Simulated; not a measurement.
# WSi+ (sextet): one geometry, many settings, part 2 of 2

Gaussian basis; the settings change from run to run. The steps go on from the part before.

**6. CCSD on ROHF/def2-SVPD**

in.yaml

```yaml
crystal:
  periodic: [false, false, false]
  atoms:
    - {symbol: W, position_ang: [0.000000, 0.000000, 0.000000]}
    - {symbol: Si, position_ang: [0.000000, 0.000000, 2.358200]}
basis:
  gaussian: {orbitals: def2-SVPD}
total_charge: 1
magnetization: {spin_polarized: false, initial_magnetization: 5}
hamiltonian: {pseudopotentials: {relativity: scalar}}
correlation: {method: ccsd, electrons: outside_noble_gas, diis_vectors: 12}
accuracy: high
```

Command:

```console
dft run in.yaml --threads 1 --pin off --events-out ev --progress --plain --max-ram 2393MiB
```

Output:

```text
Functional definition: HF
  name "HF"
  cite "Fock, Z. Phys. 61, 126 (1930) doi:10.1007/BF01340294"
  parent pbe
  exchange = exact_x
  correlation = 0
1011 factors; integrals over basis functions are off by at most 3.8e-9 eV
mean field evaluation 1: about -9669.5342 eV, gradient 1.6e1 eV
mean field evaluation 2: about -9669.6509 eV, gradient 1.6e1 eV
mean field evaluation 4: about -9671.3623 eV, gradient 7.0e0 eV
mean field evaluation 8: about -9671.6781 eV, gradient 1.4e0 eV
mean field evaluation 16: about -9671.7202 eV, gradient 5.3e-5 eV
mean field evaluation 32: about -9670.3954 eV, gradient 1.0e0 eV
mean field evaluation 64: about -9670.5463 eV, gradient 1.6e-4 eV
mean field evaluation 96: about -9669.8884 eV, gradient 3.3e-1 eV
mean field evaluation 128: about -9668.6750 eV, gradient 1.0e0 eV
mean field evaluation 160: about -9670.5192 eV, gradient 6.4e0 eV
mean field evaluation 192: about -9669.3428 eV, gradient 3.7e0 eV
mean field evaluation 224: about -9670.5463 eV, gradient 8.7e-3 eV
mean field evaluation 256: about -9670.4758 eV, gradient 8.6e-1 eV
mean field evaluation 288: about -9668.5536 eV, gradient 3.0e-3 eV
mean field evaluation 320: about -9669.8980 eV, gradient 6.0e-2 eV
mean field evaluation 352: about -9669.6449 eV, gradient 1.6e0 eV
mean field evaluation 384: about -9669.5416 eV, gradient 1.3e0 eV
mean field evaluation 416: about -9669.6739 eV, gradient 1.0e-3 eV
mean field evaluation 448: about -9669.0265 eV, gradient 2.1e-1 eV
mean field evaluation 480: about -9669.0312 eV, gradient 1.3e-1 eV
mean field evaluation 512: about -9669.3725 eV, gradient 7.2e-1 eV
mean field evaluation 544: about -9669.5365 eV, gradient 7.9e-1 eV
mean field evaluation 576: about -9668.5536 eV, gradient 2.4e-1 eV
mean field evaluation 608: about -9668.4896 eV, gradient 1.7e-2 eV
mean field evaluation 640: about -9669.0412 eV, gradient 1.4e0 eV
mean field evaluation 672: about -9668.2858 eV, gradient 4.5e-1 eV
mean field evaluation 704: about -9667.0493 eV, gradient 1.0e1 eV
mean field evaluation 736: about -9668.5623 eV, gradient 1.5e1 eV
mean field evaluation 768: about -9670.5455 eV, gradient 1.0e-1 eV
mean field evaluation 800: about -9670.5463 eV, gradient 5.3e-3 eV
mean field evaluation 832: about -9669.8906 eV, gradient 2.3e-2 eV
mean field evaluation 864: about -9669.8980 eV, gradient 8.3e-3 eV
mean field evaluation 896: about -9669.8980 eV, gradient 8.3e-3 eV
mean field evaluation 928: about -9669.5637 eV, gradient 1.5e0 eV
mean field evaluation 960: about -9669.5611 eV, gradient 1.8e-2 eV
mean field evaluation 992: about -9669.2171 eV, gradient 4.1e0 eV
mean field evaluation 1024: about -9668.8453 eV, gradient 6.3e0 eV
mean field evaluation 1056: about -9669.1028 eV, gradient 1.7e-1 eV
mean field evaluation 1088: about -9667.1631 eV, gradient 1.2e1 eV
mean field evaluation 1120: about -9666.8926 eV, gradient 9.1e0 eV
mean field evaluation 1152: about -9669.6806 eV, gradient 2.4e-4 eV
mean field -9671.72017780 eV, -355.4291608066 hartree, gradient 5.6e-8 eV, S^2 8.750000; 29 other end points of the search recorded, 0 dependent functions left out
mean field evaluation 1184: about -9671.8912 eV, gradient 1.8e0 eV
mean field evaluation 1216: about -9670.9534 eV, gradient 2.2e0 eV
mean field evaluation 1248: about -9508.5373 eV, gradient 4.4e2 eV
mean field evaluation 1280: about -9670.2892 eV, gradient 6.7e-3 eV
mean field evaluation 1312: about -9665.5444 eV, gradient 4.1e-1 eV
mean field evaluation 1344: about -9669.4357 eV, gradient 6.0e-1 eV
mean field evaluation 1376: about -9671.9420 eV, gradient 3.7e-5 eV
mean field evaluation 1408: about -9671.9853 eV, gradient 4.0e-1 eV
mean field evaluation 1440: about -9671.9420 eV, gradient 1.7e-3 eV
mean field evaluation 1472: about -9670.5447 eV, gradient 5.0e-1 eV
mean field evaluation 1504: about -9670.6058 eV, gradient 1.1e-5 eV
mean field evaluation 1536: about -9672.0352 eV, gradient 1.2e0 eV
mean field evaluation 1568: about -9670.8516 eV, gradient 7.6e0 eV
mean field evaluation 1600: about -9668.5519 eV, gradient 1.4e1 eV
mean field evaluation 1632: about -9669.9659 eV, gradient 1.5e0 eV
mean field evaluation 1664: about -9670.8298 eV, gradient 2.0e0 eV
determinant -9671.72017780 eV, -355.4291608066 hartree, with singles and doubles -9676.42161836 eV, -355.6019355605 hartree
determinant -9670.54626679 eV, -355.3860203728 hartree, with singles and doubles -9675.79252834 eV, -355.5788169286 hartree
determinant -9669.89801880 eV, -355.3621976987 hartree, with singles and doubles -9674.29136810 eV, -355.5236503076 hartree
determinant -9669.89063081 eV, -355.3619261950 hartree, with singles and doubles -9674.27704757 eV, -355.5231240378 hartree
determinant -9669.68058117 eV, -355.3542070130 hartree, with singles and doubles -9673.99593242 eV, -355.5127932466 hartree
determinant -9669.67392010 eV, -355.3539622232 hartree, with singles and doubles -9674.25374098 eV, -355.5222675364 hartree
determinant -9669.56106392 eV, -355.3498148353 hartree, with singles and doubles -9674.20012587 eV, -355.5202972172 hartree
determinant -9669.50246812 eV, -355.3476614793 hartree, with singles and doubles -9673.71755738 eV, -355.5025631523 hartree
determinant -9669.37401893 eV, -355.3429410586 hartree, with singles and doubles -9673.88626447 eV, -355.5087630236 hartree
determinant -9668.78844709 eV, -355.3214216905 hartree, with singles and doubles -9672.91796519 eV, -355.4731786815 hartree
determinant -9668.55355313 eV, -355.3127894964 hartree, with singles and doubles -9673.17574601 eV, -355.4826519518 hartree
determinant -9668.55295733 eV, -355.3127676012 hartree, with singles and doubles -9672.68439401 eV, -355.4645950988 hartree
determinant -9668.48959102 eV, -355.3104389325 hartree, with singles and doubles -9672.70103668 eV, -355.4652067057 hartree
determinant -9668.30656839 eV, -355.3037129748 hartree, with singles and doubles -9673.01866215 eV, -355.4768792265 hartree
determinant -9668.28465872 eV, -355.3029078094 hartree, with singles and doubles -9672.30390397 eV, -355.4506123480 hartree
unrestricted determinant -9672.06705559 eV, -355.4419083304 hartree, S^2 9.2881
9 core orbitals not correlated: weight in the atoms' cores, before any rotation towards them, 0.999 or more for the frozen orbitals, at most 0.001 for the correlated occupied ones
reference -9671.72017780 eV, -355.4291608066 hartree; 7, 2 occupied and 43, 48 virtual orbitals, 1011 factors
second order -3.94080989 eV of doubles, -0.04194802 eV of singles
cycle   1  -4.70169611 eV  change   -2.6e-4 eV  update   3.1e-3
cycle   2  -4.70255499 eV  change   -8.6e-4 eV  update   2.2e-3
cycle   3  -4.70280903 eV  change   -2.5e-4 eV  update   1.2e-3
cycle   4  -4.70329223 eV  change   -4.8e-4 eV  update   5.4e-4
cycle   5  -4.70399599 eV  change   -7.0e-4 eV  update   2.3e-4
cycle   6  -4.70420882 eV  change   -2.1e-4 eV  update   1.2e-4
cycle   7  -4.70411967 eV  change    8.9e-5 eV  update   6.8e-5
cycle   8  -4.70408482 eV  change    3.5e-5 eV  update   2.4e-5
cycle   9  -4.70407879 eV  change    6.0e-6 eV  update   1.0e-5
cycle  10  -4.70408261 eV  change   -3.8e-6 eV  update   4.9e-6
cycle  11  -4.70408321 eV  change   -5.9e-7 eV  update   2.6e-6
cycle  12  -4.70408214 eV  change    1.1e-6 eV  update   1.2e-6
cycle  13  -4.70408236 eV  change   -2.2e-7 eV  update   3.8e-7
cycle  14  -4.70408247 eV  change   -1.2e-7 eV  update   1.7e-7
cycle  15  -4.70408260 eV  change   -1.3e-7 eV  update   7.4e-8
cycle  16  -4.70408257 eV  change    3.2e-8 eV  update   4.3e-8
cycle  17  -4.70408233 eV  change    2.4e-7 eV  update   1.2e-7
cycle  18  -4.70408227 eV  change    5.9e-8 eV  update   4.8e-8
cycle  19  -4.70408227 eV  change    3.8e-9 eV  update   1.7e-8
cycle  20  -4.70408227 eV  change  -4.5e-11 eV  update   6.9e-9
cycle  21  -4.70408227 eV  change    1.2e-9 eV  update   3.1e-9
cycle  22  -4.70408227 eV  change   3.6e-10 eV  update   1.7e-9
cycle  23  -4.70408227 eV  change  -5.0e-10 eV  update  8.3e-10
Total energy: -9676.42426007 eV, -355.6020326415 hartree
Relativity: scalar
```

It took 38 s on 1 thread of Arm Neoverse V2, shared host.

From the report: correlation -4.7041 eV; T1 0.050; largest double amplitude 0.07.

**7. All runs side by side**

```
                                  level         correlated  functions  energy (eV)  time
    BCCD(T)/def2-SVP (on PBE0 orbitals)            valence         50   -9664.9335  11 s
    CCSD(T)/def2-SVP (on PBE0 orbitals)            valence         50   -9664.9310  18 s
                BCCD(T) on UHF/def2-SVP  outside noble gas         50   -9661.6403  20 s
                         CISD/def2-SVPD  outside noble gas         59   -9661.2106  21 s
CCSD on ROHF/def2-SVPD (relativity set)  outside noble gas         59   -9676.4243  38 s
```

**8. Outcome**

The summary covers parts 1 to 2.

| quantity | value |
| --- | --- |
| runs | 5 |
| quickest | BCCD(T)/def2-SVP (on PBE0 orbitals), 11 s |
| slowest | CCSD on ROHF/def2-SVPD (relativity set), 38 s |

Total energies in different bases, with other cores or another treatment of relativity can't be set against each other. CCSD on ROHF/def2-SVPD (relativity set) took 4 times as long as BCCD(T)/def2-SVP (on PBE0 orbitals); the jobs differ in more than the method.
